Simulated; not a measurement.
# Au2S: one candidate structure, part 4 of 4

Where does Au2S go from the start given, rutile type (P4_2/mnm, No. 136)?

DFT PBE, scalar-relativistic, plane waves, PAW. The steps go on from the part before.

**5. Relaxing cell and atoms (candidate A)**

The input, input.yaml:

```yaml
crystal:
  lattice:
    - [6.2198219674, 0.0, 0.0]
    - [0.0, 6.2198219674, 0.0]
    - [0.0, 0.0, 3.3709985733]
  atoms:
    - { symbol: S, position: [0.0, 0.0, 0.0] }
    - { symbol: S, position: [0.5, 0.5, 0.5] }
    - { symbol: Au, position: [0.2777674378, 0.2777674378, 0.0] }
    - { symbol: Au, position: [0.2222325622, 0.7777674378, 0.5] }
    - { symbol: Au, position: [0.7222325622, 0.7222325622, 0.0] }
    - { symbol: Au, position: [0.7777674378, 0.2222325622, 0.5] }
basis:
  ecutwfc: 420
kpoints:
  mp_grid: { grid: [6, 6, 12] }
hamiltonian:
  xc: pbe
scf:
  occupations: { method: gaussian, width: 0.1 }
output:
  forces: true
  stress: true
  eigenvalues: true
relax:
  adjacent_minimum: "off"
  f_tol: 0.01
  max_steps: 80
  cell: { stress_tol: 0.05 }
```

Run with:

```bash
> dft run input.yaml --threads 1 --pin off --max-ram 2560MiB --backend cpu --events-out ev --progress --plain --runs-dir out
```

Output:

```text
Warning: RAYON_NUM_THREADS=1 ignored (pool sized by the plan → 1); use --threads N
Engine: dft, aarch64-unknown-linux-gnu
Pseudopotentials: kind: paw
Pseudopotential: S, paw, valence charge 6, recommended cutoff 420 eV (normal), S.paw
Pseudopotential: Au, paw, valence charge 19, recommended cutoff 420 eV (normal), Au.paw
Functional definition: PBE
  parameter kappa = 0.804
  parameter beta = 0.06672455060314922
  exchange = pbe_x(kappa = kappa, mu = beta*pi^2/3)
  correlation = pbe_c(beta = beta)
Crystal: 6 atoms, lattice volume = 130.411 Å³
Basis set: ecut = 420 eV, 2567 PW (Γ), exchange–correlation on 90×90×48 points (8 copies of the dense FFT grid, shifted against one another)
Bands: 53, of which v1, the nominal top of the filled ones, is band 44 counted from 1 (43 counted from 0)
Symmetry: 16 space group operations
Space group: P42/mnm (ITA 136), of the structure as read, at distance tolerance 5.1e-5 Å
k-points: 70 of 432
Non-local potential: S, projectors of the file, l = 0: 2, l = 1: 2, l = 2: 2
Non-local potential: Au, projectors of the file, l = 0: 3, l = 1: 2, l = 2: 2, l = 3: 1
PAW form: soft (Blöchl's): semilocal exchange-correlation on the pseudo side does not see the compensation charge
PAW one-centre angular grid: S, 110 points (default); XC on 64 Gauss nodes
PAW one-centre angular grid: Au, 590 points (default); XC on 64 Gauss nodes
Initial density: superposition of atomic densities (neutral atoms: chi_scale 0, normalization atom), corrected by the library's trained network
Initial wavefunctions: pseudopotential atomic-orbital guess
Functional: x = pbe(κ = 0.804, μ = 0.2195149727645171), c = pbe(β = 0.06672455060314922)
SCF iter   1: F=—  HF=-54399.393861 eV  |F-HF|=—  |Δ(HF+E_count)|=         —  Δρ=3.55e-3  dr2=1.18e-2  ethr=1.77e-3  ⟨swp⟩=6.8  Hψ=13999  notcnv=0  defer=17
preconditioner: auto → LDOS  [metal: Δε(μ)=0.027 eV  Ē_g=8.464 eV  σ=0.100 eV  W_gap=0.15  n_scr=38 (ndim 8)  ℏωp=24.3 eV  f_vac=0.047  D(μ)=0.81/eV (n_scr^D=4)  β→1.0]
SCF iter   2: F=—  HF=-54399.396177 eV  |F-HF|=—  |Δ(HF+E_count)|=   2.32e-3  Δρ=1.87e-3  dr2=6.60e-3  ethr=1.34e-5  ⟨swp⟩=2.0  Hψ=6238  notcnv=0  defer=28
SCF iter   3: F=—  HF=-54399.394444 eV  |F-HF|=—  |Δ(HF+E_count)|=   1.73e-3  Δρ=5.84e-4  dr2=4.80e-4  ethr=7.50e-6  ⟨swp⟩=2.0  Hψ=5341  notcnv=0  defer=28
SCF iter   4: F=—  HF=-54399.394328 eV  |F-HF|=—  |Δ(HF+E_count)|=   1.16e-4  Δρ=9.76e-5  dr2=9.84e-6  ethr=5.45e-7  ⟨swp⟩=2.5  Hψ=5972  notcnv=0  defer=28
SCF iter   5: F=—  HF=-54399.394420 eV  |F-HF|=—  |Δ(HF+E_count)|=   9.16e-5  Δρ=2.27e-5  dr2=3.49e-7  ethr=1.12e-8  ⟨swp⟩=2.0  Hψ=5518  notcnv=0  defer=28
SCF iter   6: F=-54399.394420 eV  HF=-54399.394420 eV  |F-HF|=2.61e-8  |Δ(HF+E_count)|=   5.89e-7  Δρ=4.40e-6  dr2=1.41e-8  ethr=1.14e-10  ⟨swp⟩=9.0  Hψ=15582  notcnv=0
SCF 1 converged in 6 iterations: F = -54399.394420 eV  dr2 = 1.41e-8
relax step   1: F+E_penalty+E_count = -54399.39442034 eV  Δ(F+E_penalty+E_count) = +0.000e0 eV  max|allowed force component| = 1.642e-2 eV/Å  Δτ_max = 0.0000 Å  P = -0.175 GPa  Ω = 130.411 Å³  (6 SCF iters, dr2 threshold 1.00e-7 eV, accepted)
Crystal: 6 atoms, lattice volume = 129.796 Å³
Basis set: ecut = 420 eV, 2551 PW (Γ), exchange–correlation on 90×90×48 points (8 copies of the dense FFT grid, shifted against one another)
Initial density: handed on by an earlier stage of this run
Initial wavefunctions: those handed on with the density
iter 1 solved again at ethr=1.06e-6 eV; its pass at ethr=3.10e-3 eV (dr2=9.36e-4 eV) is discarded
SCF iter   1: F=—  HF=-54399.396891 eV  |F-HF|=—  |Δ(HF+E_count)|=         —  Δρ=8.44e-4  dr2=7.89e-4  ethr=1.06e-6  ⟨swp⟩=2.7  Hψ=18065  notcnv=0
preconditioner: auto → Kerker (q_TF=auto, 2.557 Å⁻¹)  [metal: Δε(μ)=0.088 eV  Ē_g=8.498 eV  σ=0.100 eV  W_gap=0.47  n_scr=38 (ndim 8)  ℏωp=24.4 eV  f_vac=0.046  D(μ)=0.67/eV (n_scr^D=0)]
SCF iter   2: F=—  HF=-54399.396756 eV  |F-HF|=—  |Δ(HF+E_count)|=   1.35e-4  Δρ=4.15e-4  dr2=1.50e-4  ethr=8.96e-7  ⟨swp⟩=2.4  Hψ=5481  notcnv=0
SCF iter   3: F=—  HF=-54399.396818 eV  |F-HF|=—  |Δ(HF+E_count)|=   6.20e-5  Δρ=1.14e-4  dr2=1.34e-5  ethr=1.71e-7  ⟨swp⟩=2.7  Hψ=5713  notcnv=0
SCF iter   4: F=—  HF=-54399.396819 eV  |F-HF|=—  |Δ(HF+E_count)|=   3.59e-7  Δρ=2.10e-5  dr2=5.75e-7  ethr=1.52e-8  ⟨swp⟩=2.1  Hψ=5532  notcnv=0
SCF iter   5: F=-54399.396819 eV  HF=-54399.396819 eV  |F-HF|=9.90e-10  |Δ(HF+E_count)|=   1.87e-7  Δρ=6.52e-6  dr2=6.95e-8  ethr=4.51e-10  ⟨swp⟩=5.1  Hψ=13178  notcnv=0
SCF 2 converged in 5 iterations: F = -54399.396819 eV  dr2 = 6.95e-8
relax step   2: F+E_penalty+E_count = -54399.39681900 eV  Δ(F+E_penalty+E_count) = -2.399e-3 eV  max|allowed force component| = 3.394e-3 eV/Å  Δτ_max = 0.0069 Å  P = +0.066 GPa  Ω = 129.796 Å³  energy of the carried Pulay correction = +1.367e-4 eV  (5 SCF iters, dr2 threshold 3.97e-7 eV, accepted)
Crystal: 6 atoms, lattice volume = 129.512 Å³
Basis set: ecut = 420 eV, 2559 PW (Γ), exchange–correlation on 90×90×48 points (8 copies of the dense FFT grid, shifted against one another)
iter 1 solved again at ethr=8.61e-7 eV; its pass at ethr=3.10e-3 eV (dr2=7.58e-4 eV) is discarded
SCF iter   1: F=—  HF=-54399.397800 eV  |F-HF|=—  |Δ(HF+E_count)|=         —  Δρ=8.78e-4  dr2=6.42e-4  ethr=8.61e-7  ⟨swp⟩=2.1  Hψ=18436  notcnv=0
preconditioner: auto → Kerker (q_TF=auto, 2.558 Å⁻¹)  [metal: Δε(μ)=0.085 eV  Ē_g=8.510 eV  σ=0.100 eV  W_gap=0.45  n_scr=38 (ndim 8)  ℏωp=24.4 eV  f_vac=0.047  D(μ)=0.55/eV (n_scr^D=0)]
SCF iter   2: F=—  HF=-54399.397710 eV  |F-HF|=—  |Δ(HF+E_count)|=   9.06e-5  Δρ=4.70e-4  dr2=1.75e-4  ethr=7.29e-7  ⟨swp⟩=1.0  Hψ=3710  notcnv=0
SCF iter   3: F=—  HF=-54399.397703 eV  |F-HF|=—  |Δ(HF+E_count)|=   6.43e-6  Δρ=8.93e-5  dr2=9.78e-6  ethr=1.99e-7  ⟨swp⟩=2.4  Hψ=5650  notcnv=0
SCF iter   4: F=—  HF=-54399.397764 eV  |F-HF|=—  |Δ(HF+E_count)|=   6.07e-5  Δρ=2.22e-5  dr2=9.58e-7  ethr=1.11e-8  ⟨swp⟩=2.1  Hψ=5513  notcnv=0
SCF iter   5: F=—  HF=-54399.397764 eV  |F-HF|=—  |Δ(HF+E_count)|=   1.04e-7  Δρ=8.37e-6  dr2=1.42e-7  ethr=1.09e-9  ⟨swp⟩=2.0  Hψ=5477  notcnv=0
SCF iter   6: F=-54399.397764 eV  HF=-54399.397764 eV  |F-HF|=4.58e-10  |Δ(HF+E_count)|=   1.87e-9  Δρ=2.87e-6  dr2=2.08e-8  ethr=7.16e-11  ⟨swp⟩=4.2  Hψ=12147  notcnv=0
SCF 3 converged in 6 iterations: F = -54399.397764 eV  dr2 = 2.08e-8
relax step   3: F+E_penalty+E_count = -54399.39776406 eV  Δ(F+E_penalty+E_count) = -9.451e-4 eV  max|allowed force component| = 1.218e-2 eV/Å  Δτ_max = 0.0079 Å  P = +0.101 GPa  Ω = 129.512 Å³  energy of the carried Pulay correction = +1.998e-4 eV  (6 SCF iters, dr2 threshold 6.30e-8 eV, accepted)
Crystal: 6 atoms, lattice volume = 129.548 Å³
iter 1 solved again at ethr=2.21e-8 eV; its pass at ethr=3.10e-3 eV (dr2=1.94e-5 eV) is discarded
SCF iter   1: F=—  HF=-54399.397788 eV  |F-HF|=—  |Δ(HF+E_count)|=         —  Δρ=1.18e-4  dr2=6.18e-6  ethr=2.21e-8  ⟨swp⟩=3.1  Hψ=15675  notcnv=0
preconditioner: auto → Kerker (q_TF=auto, 2.558 Å⁻¹)  [metal: Δε(μ)=0.084 eV  Ē_g=8.511 eV  σ=0.100 eV  W_gap=0.45  n_scr=38 (ndim 8)  ℏωp=24.4 eV  f_vac=0.047  D(μ)=0.56/eV (n_scr^D=0)]
SCF iter   2: F=—  HF=-54399.397858 eV  |F-HF|=—  |Δ(HF+E_count)|=   7.02e-5  Δρ=6.18e-5  dr2=1.62e-6  ethr=7.03e-9  ⟨swp⟩=1.6  Hψ=4941  notcnv=0
SCF iter   3: F=-54399.397858 eV  HF=-54399.397858 eV  |F-HF|=1.13e-8  |Δ(HF+E_count)|=   1.47e-7  Δρ=6.29e-6  dr2=3.22e-8  ethr=4.62e-11  ⟨swp⟩=3.8  Hψ=16850  notcnv=0
SCF 4 converged in 3 iterations: F = -54399.397858 eV  dr2 = 3.22e-8
relax step   4: F+E_penalty+E_count = -54399.39785811 eV  Δ(F+E_penalty+E_count) = -9.405e-5 eV  max|allowed force component| = 2.145e-3 eV/Å  Δτ_max = 0.0015 Å  P = +0.078 GPa  Ω = 129.548 Å³  energy of the carried Pulay correction = +1.919e-4 eV  (3 SCF iters, dr2 threshold 4.07e-8 eV, accepted)
Crystal: 6 atoms, lattice volume = 129.686 Å³
iter 1 solved again at ethr=1.25e-8 eV; its pass at ethr=3.10e-3 eV (dr2=1.10e-5 eV) is discarded
SCF iter   1: F=—  HF=-54399.397799 eV  |F-HF|=—  |Δ(HF+E_count)|=         —  Δρ=1.12e-4  dr2=1.96e-5  ethr=1.25e-8  ⟨swp⟩=3.2  Hψ=15896  notcnv=0
preconditioner: auto → Kerker (q_TF=auto, 2.558 Å⁻¹)  [metal: Δε(μ)=0.084 eV  Ē_g=8.506 eV  σ=0.100 eV  W_gap=0.44  n_scr=38 (ndim 8)  ℏωp=24.4 eV  f_vac=0.047  D(μ)=0.56/eV (n_scr^D=0)]
SCF iter   2: F=—  HF=-54399.397867 eV  |F-HF|=—  |Δ(HF+E_count)|=   6.80e-5  Δρ=4.91e-5  dr2=2.78e-6  ethr=1.25e-8  ⟨swp⟩=2.0  Hψ=5345  notcnv=0
SCF iter   3: F=—  HF=-54399.397866 eV  |F-HF|=—  |Δ(HF+E_count)|=   5.78e-7  Δρ=1.53e-5  dr2=1.97e-7  ethr=3.16e-9  ⟨swp⟩=2.1  Hψ=5209  notcnv=0
SCF iter   4: F=-54399.397866 eV  HF=-54399.397866 eV  |F-HF|=3.14e-9  |Δ(HF+E_count)|=  4.87e-10  Δρ=2.75e-6  dr2=8.14e-9  ethr=1.84e-11  ⟨swp⟩=2.8  Hψ=15049  notcnv=0
SCF 5 converged in 4 iterations: F = -54399.397866 eV  dr2 = 8.14e-9
relax step   5: F+E_penalty+E_count = -54399.39786605 eV  Δ(F+E_penalty+E_count) = -7.941e-6 eV  max|allowed force component| = 1.000e-4 eV/Å  Δτ_max = 0.0007 Å  P = +0.005 GPa  Ω = 129.686 Å³  energy of the carried Pulay correction = +1.611e-4 eV  (4 SCF iters, dr2 threshold 1.62e-8 eV, accepted)
Initial wavefunctions: pseudopotential atomic-orbital guess (no wavefunctions were taken with the density)
iter 1 solved again at ethr=1.29e-7 eV; its pass at ethr=3.10e-3 eV (dr2=1.13e-4 eV) is discarded
SCF iter   1: F=—  HF=-54399.397544 eV  |F-HF|=—  |Δ(HF+E_count)|=         —  Δρ=9.10e-5  dr2=4.16e-7  ethr=1.29e-7  ⟨swp⟩=3.0  Hψ=22763  notcnv=0
preconditioner: auto → Kerker (q_TF=auto, 2.558 Å⁻¹)  [metal: Δε(μ)=0.084 eV  Ē_g=8.505 eV  σ=0.100 eV  W_gap=0.44  n_scr=38 (ndim 8)  ℏωp=24.4 eV  f_vac=0.047  D(μ)=0.56/eV (n_scr^D=0)]
SCF iter   2: F=—  HF=-54399.397704 eV  |F-HF|=—  |Δ(HF+E_count)|=   1.60e-4  Δρ=4.63e-5  dr2=1.07e-7  ethr=4.72e-10  ⟨swp⟩=2.2  Hψ=5669  notcnv=0
SCF iter   3: F=—  HF=-54399.397733 eV  |F-HF|=—  |Δ(HF+E_count)|=   2.86e-5  Δρ=1.48e-6  dr2=1.42e-9  ethr=1.21e-10  ⟨swp⟩=2.5  Hψ=6449  notcnv=0
SCF iter   4: F=—  HF=-54399.397733 eV  |F-HF|=—  |Δ(HF+E_count)|=   9.75e-9  Δρ=5.53e-7  dr2=3.01e-10  ethr=1.61e-12  ⟨swp⟩=2.9  Hψ=7404  notcnv=0
SCF iter   5: F=-54399.397733 eV  HF=-54399.397733 eV  |F-HF|=4.37e-11  |Δ(HF+E_count)|=  2.33e-10  Δρ=1.34e-7  dr2=2.62e-11  ethr=1.00e-12  ⟨swp⟩=3.7  Hψ=13743  notcnv=0
SCF 6 converged in 5 iterations: F = -54399.397733 eV  dr2 = 2.62e-11
relax step   6: F+E_penalty+E_count = -54399.39773272 eV  Δ(F+E_penalty+E_count) = +1.333e-4 eV  max|allowed force component| = 1.245e-4 eV/Å  Δτ_max = 0.0000 Å  P = +0.005 GPa  Ω = 129.686 Å³  stress off target by 4.69e-3 GPa  SCF on the basis re-selected at this cell (its energy is not comparable with the rows above)  (5 SCF iters)
basis re-selected at this cell: Δ(F+E_penalty+E_count) = +1.333e-4 eV, ΔP = -0.000 GPa vs the last step (what re-selecting the basis moved, of the pressure what is left beyond the Pulay correction that the steps carried, after the strain that the cell walked since its last selection, with what the two solves' SCF thresholds leave and, on support functions, any second-order correction that the steps lacked; it is no measure of the basis error at this ecutwfc). This SCF's stress stands 4.69e-3 GPa from its target on what of the cell is left free (relax.cell.stress_tol is 5.00e-2 GPa) and its largest allowed force component is 1.24e-4 eV/Å (relax.f_tol is 1.00e-2 eV/Å): within both
SCF converged after 5 iterations
Free energy (F): -54399.397733 eV
Harris-Foulkes:  -54399.397733 eV  (|F-HF|=4.37e-11)
Internal energy: -54399.394935 eV  (E = F + TS)
E sigma→0 (E₀):  -54399.396334 eV
Entropy (-TS):   -0.002798 eV (-0.466 meV/atom)
Fermi energy:    12.178663 eV
--- Per-component energies (eV) ---
  E_band       = -1386.697129
  E_kinetic    = 2632.094468
  E_local      = -9991.298689  (includes V_loc(G=0)·N_el)
  E_nonlocal   = 358.106436
  E_hartree    = 4172.678166
  E_xc         = -1101.461644
  E_vxc        = -1269.107042  (∫ρ·V_xc dr)
  E_paw        = -40030.614184  (= ΣΔE_a)
  E_vpaw       = -1461.854086  (= ΣTr[D̂ρ^β])
  E_aug_tail   = 0.005664  (compensation charges beyond the density's cutoff)
  E_ewald      = -10438.905151
  E_smearing   = -0.002798  (= −TS)
  E_closure    = -0.000000  (closes the sum)
  Σ components = -54399.397733   (vs F -54399.397733, Δ=0.00e0)
--- Forces (eV/Å), atoms counted from 1 ---
  atom   1  S     -0.00000000     0.00000000     0.00000000
  atom   2  S      0.00000000     0.00000000     0.00000000
  atom   3  Au    -0.00012445    -0.00012445     0.00000000
  atom   4  Au     0.00012445    -0.00012445     0.00000000
  atom   5  Au     0.00012445     0.00012445     0.00000000
  atom   6  Au    -0.00012445     0.00012445     0.00000000
  max |Σ_I F_I| component: 1.19e-18 eV/Å
--- Stress (GPa, compression-positive) ---
        0.004646       0.000000       0.000000
        0.000000       0.004646       0.000000
        0.000000       0.000000       0.004694
  P = ⅓ Tr σ = 0.0047 GPa (0.047 kbar)
--- Band table (eV; the first three rows and the last of 70) ---
  k-point 0: bands = ["-92.9459", "-92.9457", "-92.9457", "-92.9455", "-44.5797", "-44.5714", "-44.5714", "-44.5652", "-44.3687", "-44.3661", "-44.3661", "-44.3636", "-44.3150", "-44.3087", "-44.3087", "-44.3029", "-2.7471", "-1.9458", "4.6089", "4.6089", "6.3546", "6.3546", "6.6411", "7.1211", "7.3086", "7.6792", "8.1743", "8.2656", "8.2656", "8.3161", "8.3459", "8.4335", "8.4335", "8.6621", "9.1813", "9.2020", "9.2020", "9.2788", "9.2788", "9.4208", "10.0841", "10.0841", "10.8424", "11.2463", "11.7832", "12.5957", "13.2479", "16.7618", "16.7618", "18.1807", "18.3466", "18.4991", "18.4991"]
  k-point 1: bands = ["-92.9459", "-92.9457", "-92.9457", "-92.9455", "-44.5793", "-44.5713", "-44.5713", "-44.5653", "-44.3700", "-44.3674", "-44.3674", "-44.3650", "-44.3147", "-44.3086", "-44.3086", "-44.3030", "-2.6955", "-1.9179", "4.6803", "4.6803", "6.3581", "6.3581", "6.5070", "7.2110", "7.3143", "7.7057", "8.0583", "8.1374", "8.1374", "8.2293", "8.4768", "8.4768", "8.5721", "8.6260", "8.9803", "8.9803", "9.1091", "9.3280", "9.6580", "9.6580", "10.0809", "10.0809", "10.5983", "11.2359", "12.0324", "12.7554", "13.0734", "16.7172", "16.7172", "18.3909", "18.3909", "18.5920", "18.6968"]
  k-point 2: bands = ["-92.9458", "-92.9456", "-92.9456", "-92.9455", "-44.5783", "-44.5710", "-44.5710", "-44.5657", "-44.3735", "-44.3711", "-44.3711", "-44.3690", "-44.3138", "-44.3084", "-44.3084", "-44.3033", "-2.5478", "-1.8411", "4.8785", "4.8785", "6.1696", "6.3443", "6.3443", "7.0905", "7.4518", "7.7808", "7.9583", "7.9583", "8.0043", "8.3911", "8.5323", "8.5517", "8.5517", "8.7517", "8.8188", "8.8188", "8.8556", "9.2100", "10.0235", "10.0235", "10.1731", "10.2214", "10.2214", "11.1108", "12.6574", "12.8055", "13.0522", "16.4914", "16.4914", "17.9679", "17.9679", "19.5661", "19.6106"]
  k-point 69: bands = ["-92.9453", "-92.9453", "-92.9453", "-92.9453", "-44.5708", "-44.5708", "-44.5696", "-44.5696", "-44.3866", "-44.3866", "-44.3863", "-44.3863", "-44.3073", "-44.3073", "-44.3073", "-44.3073", "-1.6692", "-1.6692", "5.3365", "5.3365", "5.7259", "5.7259", "5.7523", "5.7523", "7.7060", "7.7060", "7.9581", "7.9581", "8.2825", "8.2825", "8.8390", "8.8390", "9.2183", "9.2183", "9.2978", "9.2978", "9.3881", "9.3881", "9.8996", "9.8996", "10.4164", "10.4164", "10.8932", "10.8932", "13.3067", "13.3067", "15.0470", "15.0470", "15.7781", "15.7781", "15.9740", "15.9740", "18.9419"]
--- Relaxed structure (5 steps of the walk, 5 accepted, 1 SCFs on fresh bases) ---
  F+E_penalty+E_count = -54399.39773272 eV   max|allowed force component| = 1.245e-4 eV/Å   (the final SCF, on the basis selected at the relaxed cell)
  cell:  # Å, volume = 129.6860 Å³
    - [6.2551755603350205, -2.4360016357103946e-34, 0.0]
    - [-2.4360016357103946e-34, 6.2551755603350205, 0.0]
    - [0.0, 0.0, 3.314469263273042]
  atoms:
    - { symbol: S, position: [-2.3241869368997622e-20, -2.3241869368997652e-20, 0.0] }
    - { symbol: S, position: [0.5, 0.5, 0.5] }
    - { symbol: Au, position: [0.27632842870718405, 0.27632842870718405, 0.0] }
    - { symbol: Au, position: [0.22367157129281598, 0.776328428707184, 0.5] }
    - { symbol: Au, position: [0.723671571292816, 0.723671571292816, 0.0] }
    - { symbol: Au, position: [0.776328428707184, 0.22367157129281598, 0.5] }
```

It took 2.1 min on 1 thread of Arm Neoverse V2, shared host; peak memory 0.6 GiB.

Relaxation path:

```csv
step,E - E(step 1) (eV/cell),largest force component (eV/Å),pressure (GPa),volume (Å³)
1,0.0000,0.0164,-0.18,130.41
2,-0.0024,0.0034,0.07,129.80
3,-0.0033,0.0122,0.10,129.51
4,-0.0034,0.0021,0.08,129.55
5,-0.0034,0.0001,0.00,129.69
6,-0.0033,0.0001,0.00,129.69
```

Step 1 is the start. Step 6 repeats the geometry before it on a plane-wave basis chosen anew for that cell, so its energy need not be comparable with the rows above.

|  | before | after | change |
| --- | --- | --- | --- |
| a (Å) | 6.220 | 6.255 | +0.6 % |
| b (Å) | 6.220 | 6.255 | +0.6 % |
| c (Å) | 3.371 | 3.314 | -1.7 % |
| volume (Å³/atom) | 21.74 | 21.61 | -0.6 % |
| shortest distance (Å) | 2.443 | 2.444 | 0.0 % |
| space group (0.01 Å) | P4_2/mnm | P4_2/mnm | same |

Forces and stress were held to the start's 16 operations: a distortion of lower symmetry was not tested.

**6. Ranking**

This closing draws on all 4 parts.

Formation energies count from the elements, computed with the same settings in runs not shown here.

Rows marked E are candidates relaxed earlier by the same steps.

| candidate | start | space group at the end | atoms | volume (Å³/atom) | energy above the lowest (meV/atom) | gap on the mesh (eV) | formation energy (eV/atom) |
| --- | --- | --- | --- | --- | --- | --- | --- |
| E1 | structure reported for this formula (Pn-3m, No. 224) | Pn-3m | 6 | 25.19 | 0.0 | 1.98 | -0.095 |
| A | rutile type (P4_2/mnm, No. 136) | P4_2/mnm | 6 | 21.61 | 433.2 | 0.00 | +0.338 |

What this shows: E1 (Pn-3m) is lowest, 433 meV/atom under A. The ranking holds among these candidates alone. With -0.10 eV/atom the lowest lies under the elements, which doesn't yet make it stable against other compounds of them. The runs treat Au without spin-orbit coupling.

The gaps are Kohn-Sham values of a semilocal functional, not quasiparticle or optical gaps. Such gaps usually fall short of the measured ones.
